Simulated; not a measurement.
# HfC: a listed cell, distorted in several ways

How do energy, forces, pressure and gap of HfC change under further strains and shifts, swapped elements? Each case is one self-consistent run.

Method: DFT PBE, scalar-relativistic, plane waves, PAW.

## Step 1: The starting structure

It takes space group P6_3/mmc (No. 194, hexagonal). The conventional cell has a = 3.343 Å, b = 3.343 Å, c = 5.203 Å, α = 90.00°, β = 90.00°, γ = 120.00°. Around Hf (site symmetry -6m2) lie 6 C at 2.33 Å. C (site symmetry -3m) has 6 Hf at 2.33 Å as nearest neighbours.

Structure file:

```cif
data_structure
_symmetry_space_group_name_H-M 'P6_3/mmc'
_symmetry_Int_Tables_number 194
_cell_length_a 3.3429
_cell_length_b 3.3429
_cell_length_c 5.2027
_cell_angle_alpha 90.000
_cell_angle_beta 90.000
_cell_angle_gamma 120.000
_cell_volume 50.35
loop_
_atom_site_label
_atom_site_type_symbol
_atom_site_symmetry_multiplicity
_atom_site_Wyckoff_symbol
_atom_site_fract_x
_atom_site_fract_y
_atom_site_fract_z
_atom_site_occupancy
Hf1 Hf 2 c 0.66667 0.33333 0.75000 1
C1 C 2 a 0.00000 0.00000 0.00000 1
```

The structure comes from the Materials Project (structure only).

## Step 2: A distortion of lower symmetry

The change: strain xx, yy, zz, yz, xz, xy = +5.7, +5.7, -0.3, +0.0, +0.0, +0.0 %; atoms moved by 0.03 Å root mean square, at most 0.03 Å.

input.yaml reads:

```yaml
crystal:
  lattice:
    - [3.5339777054, 0.0, 0.0]
    - [-1.7669888526, 3.0605144692, 0.0]
    - [0.0, 0.0, 5.1879903194]
  atoms:
    - { symbol: Hf, position: [0.66666667, 0.33333333, 0.7442337788] }
    - { symbol: Hf, position: [0.33333333, 0.66666667, 0.2442337788] }
    - { symbol: C, position: [0.0, 0.0, 0.0057662212] }
    - { symbol: C, position: [0.0, 0.0, 0.5057662212] }
basis:
  ecutwfc: 420
kpoints:
  mp_grid: { grid: [12, 12, 8] }
hamiltonian:
  xc: pbe
scf:
  occupations: { method: gaussian, width: 0.1 }
output:
  forces: true
  stress: true
  eigenvalues: true
```

Started as:

```sh
$ dft run input.yaml --threads 1 --pin off --max-ram 1331MiB --backend cpu --events-out ev --progress --plain --runs-dir out
```

The log of the run, cut to the lines that bear on the results:

```text
Warning: RAYON_NUM_THREADS=1 ignored (pool sized by the plan → 1); use --threads N
[...]
Pseudopotentials: kind: paw
Pseudopotential: Hf, paw, valence charge 26, recommended cutoff 420 eV (normal), Hf.paw
Pseudopotential: C, paw, valence charge 4, recommended cutoff 420 eV (normal), C.paw
Functional definition: PBE
[...]
Crystal: 4 atoms, lattice volume = 56.112 Å³
Basis set: ecut = 420 eV, 1091 PW (Γ), exchange–correlation on 48×48×72 points (8 copies of the dense FFT grid, shifted against one another)
Bands: 36, of which v1, the nominal top of the filled ones, is band 30 counted from 1 (29 counted from 0)
Symmetry: 12 space group operations
Space group: P63mc (ITA 186), of the structure as read, at distance tolerance 3.8e-5 Å
k-points: 95 of 1152 (time reversal used)
[...]
SCF iter   1: F=—  HF=-31946.942353 eV  |F-HF|=—  |Δ(HF+E_count)|=         —  Δρ=5.75e-3  dr2=1.34e-2  ethr=1.77e-3  ⟨swp⟩=3.8  Hψ=10496  notcnv=0
[...]
SCF iter   7: F=-31946.941137 eV  HF=-31946.941137 eV  |F-HF|=2.16e-9  |Δ(HF+E_count)|=   6.74e-8  Δρ=4.24e-6  dr2=8.77e-9  ethr=1.67e-10  ⟨swp⟩=8.6  Hψ=14333  notcnv=0
[...]
SCF converged after 7 iterations
Free energy (F): -31946.941137 eV
[...]
E sigma→0 (E₀):  -31946.939996 eV
Entropy (-TS):   -0.002281 eV (-0.570 meV/atom)
Fermi energy:    18.516746 eV
[...]
--- Forces (eV/Å), atoms counted from 1 ---
  atom   1  Hf     0.00000000    -0.00000000     0.20248393
  atom   2  Hf     0.00000000    -0.00000000     0.20248393
  atom   3  C      0.00000000     0.00000000    -0.20248330
  atom   4  C      0.00000000    -0.00000000    -0.20248330
[...]
--- Stress (GPa, compression-positive) ---
      -25.958377       0.000000      -0.000000
       -0.000000     -25.958377       0.000000
        0.000000      -0.000000     -10.728508
  P = ⅓ Tr σ = -20.8818 GPa (-208.818 kbar)
--- Band table (eV; the first three rows and the last of 95) ---
[...]
```

Wall time 14 s (1 thread of an Arm CPU, shared host); peak memory 0.39 GiB.

## Step 3: Substitution of an element, cell strained: Hf → Pt, first probe

Against the listed cell: Pt takes all sites of Hf, and lengths are scaled by 0.907 as a first guess of the size; strain xx, yy, zz, yz, xz, xy = -1.0, -1.0, -4.0, +0.0, +0.0, +0.0 %.

input.yaml reads:

```yaml
crystal:
  lattice:
    - [3.0013325404, 0.0, 0.0]
    - [-1.5006662701, 2.5992302251, 0.0]
    - [0.0, 0.0, 4.5296333762]
  atoms:
    - { symbol: Pt, position: [0.66666667, 0.33333333, 0.75] }
    - { symbol: Pt, position: [0.33333333, 0.66666667, 0.25] }
    - { symbol: C, position: [0.0, 0.0, 0.0] }
    - { symbol: C, position: [0.0, 0.0, 0.5] }
basis:
  ecutwfc: 420
kpoints:
  mp_grid: { grid: [9, 9, 4] }
hamiltonian:
  xc: pbe
scf:
  occupations: { method: gaussian, width: 0.1 }
output:
  forces: true
  stress: true
  eigenvalues: true
```

Started as:

```sh
$ dft run input.yaml --threads 1 --pin off --max-ram 1331MiB --backend cpu --events-out ev --progress --plain --runs-dir out
```

The log of the run, cut to the lines that bear on the results:

```text
[...]
SCF converged after 6 iterations
Free energy (F): -25537.763984 eV
[...]
E sigma→0 (E₀):  -25537.761535 eV
Entropy (-TS):   -0.004898 eV (-1.224 meV/atom)
Fermi energy:    27.124416 eV
[...]
--- Forces (eV/Å), atoms counted from 1 ---
  atom   1  Pt    -0.00000000    -0.00000000     0.00000000
  atom   2  Pt     0.00000000     0.00000000     0.00000000
  atom   3  C     -0.00000000    -0.00000000     0.00000000
  atom   4  C     -0.00000000    -0.00000000    -0.00000000
[...]
--- Stress (GPa, compression-positive) ---
      107.968191       0.000000       0.000000
        0.000000     107.968191       0.000000
        0.000000       0.000000     131.206295
  P = ⅓ Tr σ = 115.7142 GPa (1157.142 kbar)
--- Band table (eV; the first three rows and the last of 36) ---
  k-point 0: bands = ["-73.6510", "-73.6270", "-28.2672", "-27.9085", "-27.9085", "-27.8952", "-27.8475", "-27.8475", "8.4332", "14.3668", "14.9040", "17.8110", "17.8110", "20.4430", "20.4430", "20.7548", "20.7548", "20.8163", "20.8383", "20.8383", "24.8033", "28.4027", "30.0944", [...]
[...]
```

Run time: 1.7 s. Hardware: 1 thread of an Arm CPU, shared host; peak memory 0.31 GiB.

## Step 4: One element swapped, cell strained: Hf → Pt

Edit input.yaml of step 3 so:

```diff
@@ -13,3 +13,3 @@
 kpoints:
-  mp_grid: { grid: [9, 9, 4] }
+  mp_grid: { grid: [18, 18, 10] }
 hamiltonian:
```

Started as:

```sh
$ dft run input.yaml --threads 1 --pin off --max-ram 1331MiB --backend cpu --events-out ev --progress --plain --runs-dir out
```

The log of the run, cut to the lines that bear on the results:

```text
Warning: RAYON_NUM_THREADS=1 ignored (pool sized by the plan → 1); use --threads N
[...]
[... 1 set-up line as earlier in the session ...]
Pseudopotential: Pt, paw, valence charge 18, recommended cutoff 420 eV (normal), Pt.paw
[... 2 set-up lines as earlier in the session ...]
[...]
Crystal: 4 atoms, lattice volume = 35.336 Å³
Basis set: ecut = 420 eV, 675 PW (Γ), exchange–correlation on 48×48×64 points (8 copies of the dense FFT grid, shifted against one another)
Bands: 27, of which v1, the nominal top of the filled ones, is band 22 counted from 1 (21 counted from 0)
Symmetry: 24 space group operations
Space group: P63/mmc (ITA 194), of the structure as read, at distance tolerance 3.3e-5 Å
k-points: 222 of 3240
[...]
SCF iter   1: F=—  HF=-25537.734866 eV  |F-HF|=—  |Δ(HF+E_count)|=         —  Δρ=2.07e-2  dr2=3.62e-2  ethr=1.77e-3  ⟨swp⟩=5.8  Hψ=24437  notcnv=0
[...]
SCF iter   6: F=-25537.727467 eV  HF=-25537.727467 eV  |F-HF|=2.73e-10  |Δ(HF+E_count)|=   9.60e-8  Δρ=1.88e-5  dr2=8.40e-8  ethr=2.27e-10  ⟨swp⟩=7.4  Hψ=26348  notcnv=0
[...]
SCF converged after 6 iterations
Free energy (F): -25537.727467 eV
[...]
E sigma→0 (E₀):  -25537.722532 eV
Entropy (-TS):   -0.009870 eV (-2.468 meV/atom)
Fermi energy:    27.219867 eV
[...]
--- Forces (eV/Å), atoms counted from 1 ---
  atom   1  Pt    -0.00000000    -0.00000000     0.00000000
  atom   2  Pt     0.00000000     0.00000000     0.00000000
  atom   3  C      0.00000000     0.00000000    -0.00000000
  atom   4  C     -0.00000000     0.00000000     0.00000000
[...]
--- Stress (GPa, compression-positive) ---
      109.129780       0.000000       0.000000
        0.000000     109.129780       0.000000
        0.000000       0.000000     130.805078
  P = ⅓ Tr σ = 116.3549 GPa (1163.549 kbar)
--- Band table (eV; the first three rows and the last of 222) ---
[... band rows left out ...]
[...]
```

It took 8.9 s on 1 thread of an Arm CPU, shared host; peak memory 0.42 GiB.

## Step 5: All points side by side

```
step                                         case  energy (meV/atom)  pressure (GPa)  largest force (eV/Å)  gap on the mesh (eV)
   2               a distortion of lower symmetry               +0.0           -20.9                  0.20                  0.00
   4  one element swapped, cell strained: Hf → Pt                n/a           116.4                  0.00                  0.00
```

Energies are counted from step 2, with the smearing taken to zero. Other atoms or functionals have another zero of energy (n/a). A gap of 0.00 means none on the mesh at this level.

In words: The runs treat Hf, Pt without spin-orbit coupling.
